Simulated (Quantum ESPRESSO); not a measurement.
# ZnHg3 (P1) in Quantum ESPRESSO: reference runs

How does ZnHg3 come out in PBE? The cell is run as given.

Program: Quantum ESPRESSO 7.5. These are calculated values, not measurements. Logs are shortened: lines on timing, memory, paths and dates and some standing lists are left out, and cuts for length are marked.

## (1) The structure

The typed cell holds 4 atoms: a = 4.535 Å, b = 4.637 Å, c = 4.821 Å, α = 89.71°, β = 83.24°, γ = 90.72°.

The cell comes from a database or a generator and needn't be the stable form of this composition.

## (2) Single point, PBE

Contents of pw.in:

```
&CONTROL
  calculation = 'scf'
  prefix = 'pwscf'
  outdir = './tmp'
  pseudo_dir = './pseudo'
  tprnfor = .true.
  tstress = .true.
  disk_io = 'nowf'
/
&SYSTEM
  ibrav = 0
  nat = 4
  ntyp = 2
  ecutwfc = 60
  ecutrho = 440
  nbnd = 52
  occupations = 'smearing'
  smearing = 'fd'
  degauss = 0.00367493
/
&ELECTRONS
  conv_thr = 8d-10
  electron_maxstep = 120
  mixing_beta = 0.5
/
ATOMIC_SPECIES
Zn    65.3800 Zn_pbe_v1.uspp.F.UPF
Hg   200.5920 Hg_ONCV_PBE-1.0.oncvpsp.upf
CELL_PARAMETERS angstrom
   4.5265366100   -0.0291758900    0.2756707400
  -0.0291758900    4.6365320700    0.0127823300
   0.2756707400    0.0127823300    4.8127024000
ATOMIC_POSITIONS crystal
Zn     0.4985688100    0.4940941600    0.4971486200
Hg     0.5076019800    0.9966323600    0.9939312000
Hg     0.9962719900    0.5000568100    0.9977207900
Hg     0.9975572200    0.0092166600    0.5111993900
K_POINTS automatic
6 6 6 0 0 0
```

Potentials or basis: SSSP 1.3 efficiency PBE.

On the command line:

```
> OMP_NUM_THREADS=1 pw.x -in pw.in > pw.out
```

pw.out:

```text
This program is part of the open-source Quantum ESPRESSO suite
     for quantum simulation of materials; please cite
[... 6 lines left out ...]
     --------------------
     sticks:   dense  smooth     PW     G-vecs:    dense   smooth      PW
     Sum        2633    1437    419               105883    42661    6665

     Using Slab Decomposition

     bravais-lattice index     =            0
     lattice parameter (alat)  =       8.5699  a.u.
     unit-cell volume          =     679.2123 (a.u.)^3
     number of atoms/cell      =            4
     number of atomic types    =            2
     number of electrons       =        80.00
     number of Kohn-Sham states=           52
     kinetic-energy cutoff     =      60.0000  Ry
     charge density cutoff     =     440.0000  Ry
     scf convergence threshold =      8.0E-10
     mixing beta               =       0.5000
     number of iterations used =            8  plain     mixing
     Exchange-correlation= PBE
                           (   1   4   3   4   0   0   0)

     celldm(1)=   8.569940  celldm(2)=   0.000000  celldm(3)=   0.000000
     celldm(4)=   0.000000  celldm(5)=   0.000000  celldm(6)=   0.000000

     crystal axes: (cart. coord. in units of alat)
               a(1) = (   0.998130  -0.006433   0.060787 )
               a(2) = (  -0.006433   1.022385   0.002819 )
               a(3) = (   0.060787   0.002819   1.061231 )

     reciprocal axes: (cart. coord. in units 2 pi/alat)
               b(1) = (  1.005424  0.006486 -0.057608 )
               b(2) = (  0.006486  0.978154 -0.002969 )
               b(3) = ( -0.057608 -0.002969  0.945609 )

     PseudoPot. # 1 for Zn read from file:
     Zn_pbe_v1.uspp.F.UPF
     Pseudo is Ultrasoft, Zval = 20.0
     Generated by new atomic code, or converted to UPF format
     Using radial grid of  943 points,  6 beta functions with:
                l(1) =   0
                l(2) =   0
                l(3) =   1
                l(4) =   1
                l(5) =   2
                l(6) =   2
     Q(r) pseudized with  8 coefficients,  rinner =    1.100   1.100   1.100
                                                       1.100   1.100

     PseudoPot. # 2 for Hg read from file:
     Hg_ONCV_PBE-1.0.oncvpsp.upf
     Pseudo is Norm-conserving, Zval = 20.0
     Generated using ONCVPSP code by D. R. Hamann
     Using radial grid of 1262 points,  8 beta functions with:
                l(1) =   0
                l(2) =   0
                l(3) =   1
                l(4) =   1
                l(5) =   2
                l(6) =   2
                l(7) =   3
                l(8) =   3

     atomic species   valence    mass     pseudopotential
     Zn               20.00    65.38000     Zn( 1.00)
     Hg               20.00   200.59200     Hg( 1.00)

     No symmetry found

   Cartesian axes

     site n.     atom                  positions (alat units)
         1        Zn     tau(   1) = (   0.5246780   0.5033480   0.5592889  )
         2        Hg     tau(   2) = (   0.5606592   1.0184775   1.0884558  )
         3        Hg     tau(   3) = (   1.0518405   0.5076531   1.1207826  )
         4        Hg     tau(   4) = (   1.0267069   0.0044461   0.6031655  )

     number of k points=   112  Fermi-Dirac smearing, width (Ry)=  0.0037

     Number of k-points >= 100: set verbosity='high' to print them.

     Dense  grid:   105883 G-vectors     FFT dimensions: (  60,  60,  64)

     Smooth grid:    42661 G-vectors     FFT dimensions: (  45,  45,  45)

     Initial potential from superposition of free atoms

     starting charge      79.9996, renormalised to      80.0000
     Starting wfcs are   43 randomized atomic wfcs +    9 random wfcs

     Self-consistent Calculation

     iteration #  1     ecut=    60.00 Ry     beta= 0.50
     Davidson diagonalization with overlap
     ethr =  1.00E-02,  avg # of iterations =  5.2

     Threshold (ethr) on eigenvalues was too large:
     Diagonalizing with lowered threshold

     Davidson diagonalization with overlap
     ethr =  4.02E-05,  avg # of iterations =  7.8

     total energy              =   -1391.93471479 Ry
     estimated scf accuracy    <       0.03278800 Ry

     iteration #  2     ecut=    60.00 Ry     beta= 0.50
     Davidson diagonalization with overlap
     ethr =  4.10E-05,  avg # of iterations =  2.0

     total energy              =   -1391.94133603 Ry
     estimated scf accuracy    <       0.00407656 Ry

     iteration #  3     ecut=    60.00 Ry     beta= 0.50
     Davidson diagonalization with overlap
     ethr =  5.10E-06,  avg # of iterations =  2.1

     total energy              =   -1391.94189552 Ry
     estimated scf accuracy    <       0.00080700 Ry

     iteration #  4     ecut=    60.00 Ry     beta= 0.50
     Davidson diagonalization with overlap
     ethr =  1.01E-06,  avg # of iterations =  2.7

     total energy              =   -1391.94200613 Ry
     estimated scf accuracy    <       0.00020897 Ry

     iteration #  5     ecut=    60.00 Ry     beta= 0.50
     Davidson diagonalization with overlap
     ethr =  2.61E-07,  avg # of iterations =  2.0

     total energy              =   -1391.94203844 Ry
     estimated scf accuracy    <       0.00000565 Ry

     iteration #  6     ecut=    60.00 Ry     beta= 0.50
     Davidson diagonalization with overlap
     ethr =  7.06E-09,  avg # of iterations =  3.0

     total energy              =   -1391.94204031 Ry
     estimated scf accuracy    <       0.00000078 Ry

     iteration #  7     ecut=    60.00 Ry     beta= 0.50
     Davidson diagonalization with overlap
     ethr =  9.78E-10,  avg # of iterations =  2.4

     total energy              =   -1391.94204049 Ry
     estimated scf accuracy    <       0.00000008 Ry

     iteration #  8     ecut=    60.00 Ry     beta= 0.50
     Davidson diagonalization with overlap
     ethr =  1.01E-10,  avg # of iterations =  2.5

     total energy              =   -1391.94204050 Ry
     estimated scf accuracy    <          8.9E-09 Ry

     iteration #  9     ecut=    60.00 Ry     beta= 0.50
     Davidson diagonalization with overlap
     ethr =  1.11E-11,  avg # of iterations =  3.9

     total energy              =   -1391.94204051 Ry
     estimated scf accuracy    <          1.1E-09 Ry

     iteration # 10     ecut=    60.00 Ry     beta= 0.50
     Davidson diagonalization with overlap
     ethr =  1.37E-12,  avg # of iterations =  2.0

     End of self-consistent calculation

     Number of k-points >= 100: set verbosity='high' to print the bands.

     the Fermi energy is    11.8031 ev

!    total energy              =   -1391.94204051 Ry
     estimated scf accuracy    <          1.3E-10 Ry
     smearing contrib. (-TS)   =      -0.00071653 Ry
     internal energy E=F+TS    =   -1391.94132397 Ry

     The total energy is F=E-TS. E is the sum of the following terms:
     one-electron contribution =    -892.10928624 Ry
     hartree contribution      =     457.50553729 Ry
     xc contribution           =    -124.39475186 Ry
     ewald contribution        =    -832.94282315 Ry

     convergence has been achieved in  10 iterations

     Forces acting on atoms (cartesian axes, Ry/au):

     atom    1 type  1   force =    -0.00059905    0.00050421   -0.00110596
     atom    2 type  2   force =    -0.00622441   -0.00142680    0.00500742
     atom    3 type  2   force =     0.00210028    0.00159720    0.00287547
     atom    4 type  2   force =     0.00472318   -0.00067461   -0.00677693

     Total force =     0.012313     Total SCF correction =     0.000027

     Computing stress (Cartesian axis) and pressure

          total   stress  (Ry/bohr**3)                   (kbar)     P=      -11.47
  -0.00009134   0.00001228  -0.00002495          -13.44        1.81       -3.67
   0.00001228  -0.00014259  -0.00000537            1.81      -20.98       -0.79
  -0.00002495  -0.00000537  -0.00000002           -3.67       -0.79       -0.00

=------------------------------------------------------------------------------=
   JOB DONE.
=------------------------------------------------------------------------------=
```

It took 5.9 min on 1 thread of Intel Xeon 6975P-C (Granite Rapids), shared host; peak memory 0.92 GiB.

Results:

| Item | Value |
| --- | --- |
| Free energy | -18938.3362 eV |
| Pressure | -1.1 GPa |
| Largest force | 0.213 eV/Å |
| Band gap on the k mesh | none (metal or under the smearing width) |

Forces in eV/Å, atoms in the order of the input:
```
Zn  -0.015  0.013 -0.028
Hg  -0.160 -0.037  0.129
Hg   0.054  0.041  0.074
Hg   0.121 -0.017 -0.174
```

Levels at points of the mesh, in eV from the Fermi level:
```
              k point  band 37  band 38  band 39  band 40  band 41  band 42  band 43  band 44
   (0.00, 0.00, 0.00)    -5.53    -0.32    -0.23     0.11     0.27     0.44     0.94     5.02
  (0.00, 0.00, -0.50)    -5.74    -5.55     0.25     0.36     2.48     2.71     2.99     3.14
  (0.00, -0.50, 0.00)    -5.65    -5.60     0.27     0.39     2.18     2.30     3.27     3.43
 (0.00, -0.50, -0.50)    -4.26    -3.72    -3.67    -3.24     3.83     3.93     4.09     4.20
  (-0.50, 0.00, 0.00)    -5.68    -5.56    -0.24    -0.09     2.72     2.85     2.94     3.10
 (-0.50, 0.00, -0.50)    -4.35    -4.10    -2.91    -2.86     3.83     3.98     4.19     4.31
 (-0.50, -0.50, 0.00)    -4.00    -3.44    -3.31    -2.97     3.08     3.17     3.26     3.39
(-0.50, -0.50, -0.50)    -2.58    -2.19    -1.47    -1.46    -1.22    -0.98    -0.90    -0.70
```
